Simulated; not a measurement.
# Zr2Ti3C5: further runs on a relaxed guess, part 2 of 4

The task, for Zr2Ti3C5: see whether it has a gap, which orbitals make up the states near it and how charge is shared, tighten the relaxation, compute its phonons and see how the gap depends on the level of theory.

DFT PBE, scalar-relativistic, plane waves, PAW. The steps go on from the part before.

### Step 4. A stricter relaxation, on the response runs' mesh and smearing

File input.yaml:

```yaml
crystal:
  lattice:
    - [-1.5978166119, 1.5978166119, 11.1975992546]
    - [1.5978166119, -1.5978166119, 11.1975992546]
    - [1.5978166119, 1.5978166119, -11.1975992546]
  atoms:
    - { symbol: Zr, position: [0.1961516439, 0.1961516439, 0.0] }
    - { symbol: Zr, position: [0.8038483561, 0.8038483561, 0.0] }
    - { symbol: Ti, position: [0.5946578485, 0.5946578485, 0.0] }
    - { symbol: Ti, position: [0.4053421515, 0.4053421515, 0.0] }
    - { symbol: Ti, position: [0.0, 0.0, 0.0] }
    - { symbol: C, position: [0.6955484598, 0.6955484598, 0.0] }
    - { symbol: C, position: [0.3044515402, 0.3044515402, 0.0] }
    - { symbol: C, position: [0.9056634579, 0.9056634579, 0.0] }
    - { symbol: C, position: [0.5, 0.5, 0.0] }
    - { symbol: C, position: [0.0943365421, 0.0943365421, 0.0] }
basis:
  ecutwfc: 420
kpoints:
  mp_grid: { grid: [16, 16, 16] }
hamiltonian:
  xc: pbe
scf:
  occupations: { method: fermi_dirac, width: 0.15 }
output:
  forces: true
  stress: true
  eigenvalues: true
relax:
  adjacent_minimum: "off"
  f_tol: 0.001
  max_steps: 60
  cell: { stress_tol: 0.01 }
```

Started as:

```console
$ dft run input.yaml --threads 4 --pin off --max-ram 8192MiB --backend cpu --events-out ev --progress --plain --runs-dir out
```

Output:

```text
Warning: RAYON_NUM_THREADS=4 ignored (pool sized by the plan → 4); use --threads N
basis.fft_grid_basis auto: the FFT boxes are laid along the combinations [[1, 0, 1], [0, 1, 1], [0, 0, 1]] of the cell's own vectors, 3.196, 3.196 and 11.423 Å long. The dense box has 24×24×80 points. Along the cell's own vectors, as sized, it would have 80×80×80, 11.11 times as many. Of the 16 symmetry operations that the crystal satisfies within crystal.symmetry.tolerance (time reversal apart; of a slab, those that keep its plane) the dense box along the cell's own vectors carries 16, and the one as laid loses 12 of those. basis.fft_grid_basis: typed keeps the cell's own vectors: state it where this run's energies or levels are differenced outside the engine with another run's, or held beside a run that keeps those vectors.
band count auto-derived: 52 (N_el = 80.0; filled up to band 40; 50 by the electrons, moments and atoms)
Engine: dft, x86_64-unknown-linux-gnu
Pseudopotentials: kind: paw
Pseudopotential: Zr, paw, valence charge 12, recommended cutoff 420 eV (normal), Zr.paw
Pseudopotential: Ti, paw, valence charge 12, recommended cutoff 420 eV (normal), Ti.paw
Pseudopotential: C, paw, valence charge 4, recommended cutoff 420 eV (normal), C.paw
Functional definition: PBE
  parameter kappa = 0.804
  parameter beta = 0.06672455060314922
  exchange = pbe_x(kappa = kappa, mu = beta*pi^2/3)
  correlation = pbe_c(beta = beta)
Crystal: 10 atoms, lattice volume = 114.351 Å³
Basis set: ecut = 420 eV, 2265 PW (Γ), FFT grids on a1+a3, a2+a3, a3, exchange–correlation on 48×48×160 points (8 copies of the dense FFT grid, shifted against one another)
Bands: 52, of which v1, the nominal top of the filled ones, is band 40 counted from 1 (39 counted from 0)
Symmetry: 16 space group operations
Space group: I4/mmm (ITA 139), of the structure as read, at distance tolerance 4.9e-5 Å
k-points: 349 of 4096
Non-local potential: Zr, projectors of the file, l = 0: 3, l = 1: 2, l = 2: 2, l = 3: 2
Non-local potential: Ti, projectors of the file, l = 0: 3, l = 1: 2, l = 2: 3, l = 3: 1
Non-local potential: C, projectors of the file, l = 0: 2, l = 1: 2, l = 2: 1
PAW form: soft (Blöchl's): semilocal exchange-correlation on the pseudo side does not see the compensation charge
PAW one-centre angular grid: Zr, 590 points (default); XC on 64 Gauss nodes
PAW one-centre angular grid: Ti, 590 points (default); XC on 64 Gauss nodes
PAW one-centre angular grid: C, 110 points (default); XC on 64 Gauss nodes
Initial density: superposition of atomic densities (neutral atoms: chi_scale 0, normalization atom), corrected by the library's trained network
Initial wavefunctions: pseudopotential atomic-orbital guess
Functional: x = pbe(κ = 0.804, μ = 0.2195149727645171), c = pbe(β = 0.06672455060314922)
SCF iter   1: F=—  HF=-17129.136139 eV  |F-HF|=—  |Δ(HF+E_count)|=         —  Δρ=4.58e-3  dr2=1.17e-1  ethr=1.77e-3  ⟨swp⟩=4.1  Hψ=64794  notcnv=0
preconditioner: auto → Kerker (q_TF=auto, 2.571 Å⁻¹)  [metal: Δε(μ)=0.000 eV  Ē_g=6.820 eV  σ=0.150 eV  W_gap=0.00  n_scr=32 (ndim 8)  ℏωp=22.0 eV  f_vac=0.000  D(μ)=1.68/eV (n_scr^D=4)]
SCF iter   2: F=—  HF=-17129.130389 eV  |F-HF|=—  |Δ(HF+E_count)|=   5.75e-3  Δρ=2.31e-3  dr2=4.98e-2  ethr=1.46e-4  ⟨swp⟩=1.0  Hψ=20940  notcnv=0
SCF iter   3: F=—  HF=-17129.127214 eV  |F-HF|=—  |Δ(HF+E_count)|=   3.18e-3  Δρ=5.62e-4  dr2=4.68e-3  ethr=6.23e-5  ⟨swp⟩=1.1  Hψ=18228  notcnv=0
SCF iter   4: F=—  HF=-17129.126872 eV  |F-HF|=—  |Δ(HF+E_count)|=   3.41e-4  Δρ=2.62e-4  dr2=3.68e-4  ethr=5.85e-6  ⟨swp⟩=1.2  Hψ=18296  notcnv=0
SCF iter   5: F=—  HF=-17129.126830 eV  |F-HF|=—  |Δ(HF+E_count)|=   4.28e-5  Δρ=7.76e-5  dr2=1.43e-5  ethr=4.60e-7  ⟨swp⟩=2.0  Hψ=21576  notcnv=0
SCF iter   6: F=—  HF=-17129.126809 eV  |F-HF|=—  |Δ(HF+E_count)|=   2.10e-5  Δρ=2.75e-5  dr2=1.38e-6  ethr=1.79e-8  ⟨swp⟩=2.0  Hψ=24695  notcnv=0
SCF iter   7: F=-17129.126809 eV  HF=-17129.126809 eV  |F-HF|=1.46e-8  |Δ(HF+E_count)|=   3.15e-8  Δρ=5.11e-6  dr2=3.50e-8  ethr=1.25e-10  ⟨swp⟩=4.1  Hψ=72184  notcnv=0
the search or the solves at the SCF's close seem to have found levels that the self-consistency loop had missed (the run counts 1). By its estimate they hold under 1e-12 electrons; where the run keeps them, the occupations were computed again with them
SCF 1 converged in 7 iterations: F = -17129.126809 eV  dr2 = 3.50e-8
relax step   1: F+E_penalty+E_count = -17129.12680855 eV  Δ(F+E_penalty+E_count) = +0.000e0 eV  max|allowed force component| = 5.670e-3 eV/Å  Δτ_max = 0.0000 Å  P = +0.075 GPa  Ω = 114.351 Å³  (7 SCF iters, dr2 threshold 1.00e-7 eV, accepted)
Crystal: 10 atoms, lattice volume = 114.400 Å³
Initial density: handed on by an earlier stage of this run
Initial wavefunctions: those handed on with the density
iter 1 solved again at ethr=8.52e-8 eV; its pass at ethr=3.10e-3 eV (dr2=6.81e-5 eV) is discarded
SCF iter   1: F=—  HF=-17129.126778 eV  |F-HF|=—  |Δ(HF+E_count)|=         —  Δρ=1.18e-4  dr2=6.42e-5  ethr=8.52e-8  ⟨swp⟩=1.5  Hψ=62826  notcnv=0
preconditioner: auto → Kerker (q_TF=auto, 2.570 Å⁻¹)  [metal: Δε(μ)=0.003 eV  Ē_g=6.857 eV  σ=0.150 eV  W_gap=0.00  n_scr=32 (ndim 8)  ℏωp=22.0 eV  f_vac=0.000  D(μ)=1.65/eV (n_scr^D=4)]
SCF iter   2: F=—  HF=-17129.126761 eV  |F-HF|=—  |Δ(HF+E_count)|=   1.71e-5  Δρ=5.81e-5  dr2=2.64e-5  ethr=8.03e-8  ⟨swp⟩=1.0  Hψ=18149  notcnv=0
SCF iter   3: F=—  HF=-17129.126753 eV  |F-HF|=—  |Δ(HF+E_count)|=   8.11e-6  Δρ=1.11e-5  dr2=2.14e-6  ethr=3.30e-8  ⟨swp⟩=1.2  Hψ=18318  notcnv=0
SCF iter   4: F=—  HF=-17129.126753 eV  |F-HF|=—  |Δ(HF+E_count)|=   1.96e-7  Δρ=5.47e-6  dr2=1.58e-7  ethr=2.68e-9  ⟨swp⟩=2.0  Hψ=20225  notcnv=0
iter 5 did not close the SCF: its close was put off for the readings that it lacked (scf_convergence_deferred on its scf_iter line)
SCF iter   5: F=-17129.126753 eV  HF=-17129.126753 eV  |F-HF|=7.45e-9  |Δ(HF+E_count)|=   1.50e-8  Δρ=2.21e-6  dr2=9.71e-9  ethr=1.98e-10  ⟨swp⟩=2.0  Hψ=24229  notcnv=0
SCF iter   6: F=-17129.126753 eV  HF=-17129.126753 eV  |F-HF|=1.35e-10  |Δ(HF+E_count)|=   1.72e-9  Δρ=4.25e-7  dr2=2.57e-10  ethr=1.21e-11  ⟨swp⟩=2.0  Hψ=51225  notcnv=0
SCF 2 converged in 6 iterations: F = -17129.126753 eV  dr2 = 2.57e-10
relax step   2: F+E_penalty+E_count = -17129.12675289 eV  Δ(F+E_penalty+E_count) = +5.566e-5 eV  max|allowed force component| = 5.535e-3 eV/Å  Δτ_max = 0.0004 Å  P = -0.023 GPa  Ω = 114.400 Å³  energy of the carried Pulay correction = -6.969e-5 eV  (6 SCF iters, dr2 threshold 2.66e-8 eV, accepted)
Crystal: 10 atoms, lattice volume = 114.392 Å³
iter 1 solved again at ethr=2.07e-8 eV; its pass at ethr=3.10e-3 eV (dr2=1.65e-5 eV) is discarded
SCF iter   1: F=—  HF=-17129.126788 eV  |F-HF|=—  |Δ(HF+E_count)|=         —  Δρ=5.06e-5  dr2=1.56e-5  ethr=2.07e-8  ⟨swp⟩=1.1  Hψ=62515  notcnv=0
preconditioner: auto → Kerker (q_TF=auto, 2.570 Å⁻¹)  [metal: Δε(μ)=0.003 eV  Ē_g=6.858 eV  σ=0.150 eV  W_gap=0.00  n_scr=32 (ndim 8)  ℏωp=22.0 eV  f_vac=0.000  D(μ)=1.65/eV (n_scr^D=4)]
SCF iter   2: F=—  HF=-17129.126769 eV  |F-HF|=—  |Δ(HF+E_count)|=   1.99e-5  Δρ=2.86e-5  dr2=7.25e-6  ethr=1.94e-8  ⟨swp⟩=1.0  Hψ=18148  notcnv=0
SCF iter   3: F=—  HF=-17129.126767 eV  |F-HF|=—  |Δ(HF+E_count)|=   1.37e-6  Δρ=6.32e-6  dr2=3.51e-7  ethr=9.06e-9  ⟨swp⟩=2.1  Hψ=22033  notcnv=0
SCF iter   4: F=—  HF=-17129.126767 eV  |F-HF|=—  |Δ(HF+E_count)|=   4.08e-8  Δρ=1.83e-6  dr2=3.18e-8  ethr=4.38e-10  ⟨swp⟩=1.6  Hψ=18961  notcnv=0
iter 5 did not close the SCF: its close was put off for the readings that it lacked (scf_convergence_deferred on its scf_iter line)
SCF iter   5: F=-17129.126767 eV  HF=-17129.126767 eV  |F-HF|=2.16e-9  |Δ(HF+E_count)|=   2.83e-9  Δρ=7.87e-7  dr2=2.52e-9  ethr=3.98e-11  ⟨swp⟩=1.9  Hψ=20420  notcnv=0
SCF iter   6: F=-17129.126767 eV  HF=-17129.126767 eV  |F-HF|=1.96e-10  |Δ(HF+E_count)|=  2.73e-10  Δρ=2.26e-7  dr2=2.26e-10  ethr=3.16e-12  ⟨swp⟩=2.0  Hψ=55741  notcnv=0
SCF 3 converged in 6 iterations: F = -17129.126767 eV  dr2 = 2.26e-10
relax step   3: F+E_penalty+E_count = -17129.12676713 eV  Δ(F+E_penalty+E_count) = -1.424e-5 eV  max|allowed force component| = 1.386e-3 eV/Å  Δτ_max = 0.0004 Å  P = -0.008 GPa  Ω = 114.392 Å³  energy of the carried Pulay correction = -5.809e-5 eV  (6 SCF iters, dr2 threshold 3.28e-9 eV, accepted)
Crystal: 10 atoms, lattice volume = 114.389 Å³
iter 1 solved again at ethr=8.41e-10 eV; its pass at ethr=3.10e-3 eV (dr2=6.73e-7 eV) is discarded
SCF iter   1: F=—  HF=-17129.126790 eV  |F-HF|=—  |Δ(HF+E_count)|=         —  Δρ=1.17e-5  dr2=5.58e-7  ethr=8.41e-10  ⟨swp⟩=2.0  Hψ=75528  notcnv=0
SCF iter   2: F=—  HF=-17129.126771 eV  |F-HF|=—  |Δ(HF+E_count)|=   1.91e-5  Δρ=6.14e-6  dr2=2.39e-7  ethr=6.98e-10  ⟨swp⟩=2.0  Hψ=29412  notcnv=0
SCF iter   3: F=—  HF=-17129.126771 eV  |F-HF|=—  |Δ(HF+E_count)|=   2.35e-8  Δρ=1.81e-6  dr2=2.30e-8  ethr=2.99e-10  ⟨swp⟩=2.1  Hψ=21059  notcnv=0
SCF iter   4: F=—  HF=-17129.126771 eV  |F-HF|=—  |Δ(HF+E_count)|=   1.51e-9  Δρ=6.88e-7  dr2=3.78e-9  ethr=2.87e-11  ⟨swp⟩=1.4  Hψ=18597  notcnv=0
iter 5 did not close the SCF: its close was put off for the readings that it lacked (scf_convergence_deferred on its scf_iter line)
SCF iter   5: F=-17129.126771 eV  HF=-17129.126771 eV  |F-HF|=2.26e-10  |Δ(HF+E_count)|=  2.69e-10  Δρ=2.93e-7  dr2=2.80e-10  ethr=4.72e-12  ⟨swp⟩=1.7  Hψ=19583  notcnv=0
SCF iter   6: F=-17129.126771 eV  HF=-17129.126771 eV  |F-HF|=7.28e-12  |Δ(HF+E_count)|=  2.18e-11  Δρ=8.63e-8  dr2=1.26e-11  ethr=1.00e-12  ⟨swp⟩=2.2  Hψ=51239  notcnv=0
SCF 4 converged in 6 iterations: F = -17129.126771 eV  dr2 = 1.26e-11
relax step   4: F+E_penalty+E_count = -17129.12677131 eV  Δ(F+E_penalty+E_count) = -4.173e-6 eV  max|allowed force component| = 8.281e-4 eV/Å  Δτ_max = 0.0001 Å  P = -0.002 GPa  Ω = 114.389 Å³  energy of the carried Pulay correction = -5.430e-5 eV  (6 SCF iters, dr2 threshold 4.90e-10 eV, accepted)
Initial wavefunctions: pseudopotential atomic-orbital guess (no wavefunctions were taken with the density)
iter 1 solved again at ethr=2.10e-8 eV; its pass at ethr=3.10e-3 eV (dr2=1.68e-5 eV) is discarded
SCF iter   1: F=—  HF=-17129.126847 eV  |F-HF|=—  |Δ(HF+E_count)|=         —  Δρ=2.91e-6  dr2=2.44e-9  ethr=2.10e-8  ⟨swp⟩=3.4  Hψ=116607  notcnv=0
SCF iter   2: F=—  HF=-17129.126827 eV  |F-HF|=—  |Δ(HF+E_count)|=   1.94e-5  Δρ=1.38e-6  dr2=4.72e-10  ethr=3.05e-12  ⟨swp⟩=3.3  Hψ=46305  notcnv=0
SCF iter   3: F=—  HF=-17129.126827 eV  |F-HF|=—  |Δ(HF+E_count)|=  4.26e-10  Δρ=9.38e-7  dr2=2.10e-10  ethr=1.00e-12  ⟨swp⟩=1.0  Hψ=18148  notcnv=0
iter 4 did not close the SCF: its close was put off for the readings that it lacked (scf_convergence_deferred on its scf_iter line)
SCF iter   4: F=-17129.126827 eV  HF=-17129.126827 eV  |F-HF|=0.00e0  |Δ(HF+E_count)|=  3.82e-10  Δρ=6.62e-8  dr2=2.58e-12  ethr=1.00e-12  ⟨swp⟩=1.0  Hψ=18150  notcnv=0
iter 5 did not close the SCF: its close was put off for the readings that it lacked (scf_convergence_deferred on its scf_iter line)
SCF iter   5: F=-17129.126827 eV  HF=-17129.126827 eV  |F-HF|=0.00e0  |Δ(HF+E_count)|=    0.00e0  Δρ=2.17e-8  dr2=6.45e-13  ethr=1.00e-12  ⟨swp⟩=1.0  Hψ=18148  notcnv=0
iter 6 did not close the SCF: its close was put off for the readings that it lacked (scf_convergence_deferred on its scf_iter line)
SCF iter   6: F=-17129.126827 eV  HF=-17129.126827 eV  |F-HF|=0.00e0  |Δ(HF+E_count)|=    0.00e0  Δρ=1.16e-8  dr2=1.99e-13  ethr=1.00e-12  ⟨swp⟩=1.0  Hψ=18148  notcnv=0
iter 7 did not close the SCF: its close was put off for the readings that it lacked (scf_convergence_deferred on its scf_iter line)
SCF iter   7: F=-17129.126827 eV  HF=-17129.126827 eV  |F-HF|=3.64e-12  |Δ(HF+E_count)|=    0.00e0  Δρ=2.49e-9  dr2=2.46e-14  ethr=1.00e-12  ⟨swp⟩=1.0  Hψ=18148  notcnv=0
SCF iter   8: F=-17129.126827 eV  HF=-17129.126827 eV  |F-HF|=0.00e0  |Δ(HF+E_count)|=    0.00e0  Δρ=2.25e-9  dr2=8.70e-15  ethr=1.00e-12  ⟨swp⟩=2.8  Hψ=46563  notcnv=0
SCF 5 converged in 8 iterations: F = -17129.126827 eV  dr2 = 8.70e-15
relax step   5: F+E_penalty+E_count = -17129.12682743 eV  Δ(F+E_penalty+E_count) = -5.613e-5 eV  max|allowed force component| = 8.251e-4 eV/Å  Δτ_max = 0.0000 Å  P = -0.001 GPa  Ω = 114.389 Å³  stress off target by 2.41e-3 GPa  SCF on the basis re-selected at this cell (its energy is not comparable with the rows above)  (8 SCF iters)
basis re-selected at this cell: Δ(F+E_penalty+E_count) = -5.613e-5 eV, ΔP = +0.001 GPa vs the last step (what re-selecting the basis moved, of the pressure what is left beyond the Pulay correction that the steps carried, after the strain that the cell walked since its last selection, with what the two solves' SCF thresholds leave and, on support functions, any second-order correction that the steps lacked; it is no measure of the basis error at this ecutwfc). This SCF's stress stands 2.41e-3 GPa from its target on what of the cell is left free (relax.cell.stress_tol is 1.00e-2 GPa) and its largest allowed force component is 8.25e-4 eV/Å (relax.f_tol is 1.00e-3 eV/Å): within both
SCF converged after 8 iterations
Free energy (F): -17129.126827 eV
Harris-Foulkes:  -17129.126827 eV  (|F-HF|=0.00e0)
Internal energy: -17128.999941 eV  (E = F + TS)
E sigma→0 (E₀):  -17129.063384 eV
Entropy (-TS):   -0.126886 eV (-12.689 meV/atom)
Fermi energy:    14.533982 eV
--- Per-component energies (eV) ---
  E_band       = -447.988862
  E_kinetic    = 1929.979036
  E_local      = -3691.708884  (includes V_loc(G=0)·N_el)
  E_nonlocal   = 305.245156
  E_hartree    = 1380.430812
  E_xc         = -864.393574
  E_vxc        = -1056.833030  (∫ρ·V_xc dr)
  E_paw        = -9539.164929  (= ΣΔE_a)
  E_vpaw       = -695.533218  (= ΣTr[D̂ρ^β])
  E_aug_tail   = 0.000456  (compensation charges beyond the density's cutoff)
  E_ewald      = -6649.388015
  E_smearing   = -0.126886  (= −TS)
  E_closure    = -0.000000  (closes the sum)
  Σ components = -17129.126827   (vs F -17129.126827, Δ=0.00e0)
--- Forces (eV/Å), atoms counted from 1 ---
  atom   1  Zr     0.00000000     0.00000000    -0.00021595
  atom   2  Zr     0.00000000    -0.00000000     0.00021595
  atom   3  Ti    -0.00000000     0.00000000    -0.00082513
  atom   4  Ti    -0.00000000     0.00000000     0.00082513
  atom   5  Ti     0.00000000     0.00000000     0.00000000
  atom   6  C      0.00000000     0.00000000     0.00018013
  atom   7  C     -0.00000000    -0.00000000    -0.00018013
  atom   8  C      0.00000000     0.00000000     0.00051284
  atom   9  C     -0.00000000     0.00000000     0.00000000
  atom  10  C      0.00000000    -0.00000000    -0.00051284
  max |Σ_I F_I| component: 2.17e-19 eV/Å
--- Stress (GPa, compression-positive) ---
       -0.002410      -0.000000      -0.000000
       -0.000000      -0.002410      -0.000000
        0.000000       0.000000       0.001028
  P = ⅓ Tr σ = -0.0013 GPa (-0.013 kbar)
--- Band table (eV; the first three rows and the last of 349) ---
  k-point 0: bands = ["-42.2330", "-42.2218", "-42.1461", "-33.2464", "-33.1717", "-18.5511", "-18.4622", "-18.4564", "-18.4564", "-18.4180", "-18.4180", "-18.3332", "-18.3332", "-18.2927", "-11.6644", "-11.2414", "-11.1690", "-11.1690", "-11.0303", "-11.0303", "2.6523", "3.6938", "3.7168", "4.2909", "4.7193", "11.2268", "11.4649", "11.7256", "11.8118", "12.9598", "13.1648", "13.9161", "13.9161", "13.9610", "13.9610", "14.3125", "14.3272", "14.3272", "14.3717", "14.6260", "14.6260", "15.3807", "15.4068", "15.4068", "15.7913", "15.8082", "15.8082", "16.0174", "16.3784", "16.4169", "16.8162", "17.7915"]
  k-point 1: bands = ["-42.2312", "-42.2208", "-42.1458", "-33.2407", "-33.1688", "-18.5490", "-18.4822", "-18.4627", "-18.4433", "-18.4265", "-18.4233", "-18.3374", "-18.3369", "-18.2897", "-11.6561", "-11.2785", "-11.1923", "-11.1533", "-11.0595", "-11.0499", "2.7624", "3.8151", "3.8228", "4.3922", "4.7862", "11.2144", "11.4034", "11.6656", "11.7313", "12.7483", "12.7700", "13.4969", "13.5229", "13.5463", "13.5779", "13.8396", "14.0554", "14.5647", "14.5847", "14.8031", "14.9083", "14.9398", "14.9924", "15.1040", "15.4286", "16.2570", "16.2749", "16.3479", "16.6691", "16.7915", "17.2774", "17.7936"]
  k-point 2: bands = ["-42.2262", "-42.2178", "-42.1448", "-33.2245", "-33.1606", "-18.5447", "-18.5045", "-18.4809", "-18.4442", "-18.4442", "-18.4384", "-18.3494", "-18.3432", "-18.2858", "-11.6344", "-11.3486", "-11.2580", "-11.1417", "-11.1373", "-11.1052", "3.0684", "4.1117", "4.1497", "4.6661", "4.9613", "11.1718", "11.2160", "11.4813", "11.4820", "12.2271", "12.4010", "12.7617", "12.8412", "12.9669", "12.9719", "12.9921", "13.0083", "13.1739", "14.5075", "14.5340", "14.8491", "15.3578", "15.5251", "15.8255", "16.1139", "16.4020", "16.7377", "17.0459", "17.1632", "17.2090", "17.8341", "18.0311"]
  k-point 348: bands = ["-42.2330", "-42.2218", "-42.1461", "-33.2464", "-33.1717", "-18.5511", "-18.4622", "-18.4564", "-18.4564", "-18.4180", "-18.4180", "-18.3332", "-18.3332", "-18.2927", "-11.6643", "-11.2415", "-11.1690", "-11.1690", "-11.0303", "-11.0303", "2.8337", "3.1132", "4.1326", "4.3914", "4.6281", "10.9149", "10.9687", "11.8271", "12.8555", "13.5894", "13.6169", "13.6588", "13.7049", "13.9000", "13.9000", "13.9617", "13.9617", "14.5312", "14.5312", "14.5952", "14.5952", "14.8920", "14.8920", "14.9882", "15.1374", "16.0202", "16.3705", "16.5273", "16.5273", "16.8231", "17.2358", "17.2358"]
--- Relaxed structure (4 steps of the walk, 4 accepted, 1 SCFs on fresh bases) ---
  F+E_penalty+E_count = -17129.12682743 eV   max|allowed force component| = 8.251e-4 eV/Å   (the final SCF, on the basis selected at the relaxed cell)
  cell:  # Å, volume = 114.3889 Å³
    - [-1.5981028763281766, 1.5981028763281766, 11.197332775587043]
    - [1.5981028763281766, -1.5981028763281766, 11.197332775587043]
    - [1.5981028763281766, 1.5981028763281766, -11.197332775587043]
  atoms:
    - { symbol: Zr, position: [0.1961519875503833, 0.1961519875503833, 2.8130015345148364e-36] }
    - { symbol: Zr, position: [0.8038480124496169, 0.8038480124496169, 4.5961854060761415e-36] }
    - { symbol: Ti, position: [0.5946539434385113, 0.5946539434385113, 9.16919357974293e-37] }
    - { symbol: Ti, position: [0.40534605656148887, 0.40534605656148887, -4.599830902946091e-37] }
    - { symbol: Ti, position: [-1.0287605245317377e-21, -1.0287605245317371e-21, -8.055782525754356e-37] }
    - { symbol: C, position: [0.6955689530373548, 0.6955689530373548, -4.4010819707197046e-36] }
    - { symbol: C, position: [0.3044310469626452, 0.3044310469626452, -5.3827573559842314e-36] }
    - { symbol: C, position: [0.9056739698612942, 0.9056739698612942, 5.547914470667633e-36] }
    - { symbol: C, position: [0.5, 0.5, 8.17018455356142e-37] }
    - { symbol: C, position: [0.09432603013870584, 0.09432603013870584, 4.605388343993092e-36] }
```

Wall time 6.1 min (4 threads of Intel Xeon at 2.50GHz (Skylake/Cascade Lake), shared host); peak memory 1.7 GiB.

Relaxation path:

| step | energy from step 1 (eV/cell) | largest force component (eV/Å) | pressure (GPa) | volume (Å³) |
| --- | --- | --- | --- | --- |
| 1 | 0.0000 | 0.0057 | 0.07 | 114.35 |
| 2 | 0.0001 | 0.0055 | -0.02 | 114.40 |
| 3 | 0.0000 | 0.0014 | -0.01 | 114.39 |
| 4 | 0.0000 | 0.0008 | 0.00 | 114.39 |
| 5 | 0.0000 | 0.0008 | 0.00 | 114.39 |

Step 1 is the start. Step 5 repeats the geometry before it on a plane-wave basis chosen anew for that cell, so its energy need not be comparable with the rows above.

Lengths and angles in the start's conventional setting:

|  | before | after | change |
| --- | --- | --- | --- |
| a (Å) | 3.196 | 3.196 | 0.0 % |
| b (Å) | 3.196 | 3.196 | 0.0 % |
| c (Å) | 22.395 | 22.395 | 0.0 % |
| volume (Å³/atom) | 11.44 | 11.44 | 0.0 % |
| shortest distance (Å) | 2.113 | 2.112 | 0.0 % |
| space group (0.01 Å) | I4/mmm | I4/mmm | same |

The run keeps the 16 symmetry operations of the start, so it could not have lowered the symmetry.

[end of part 2 of 4]
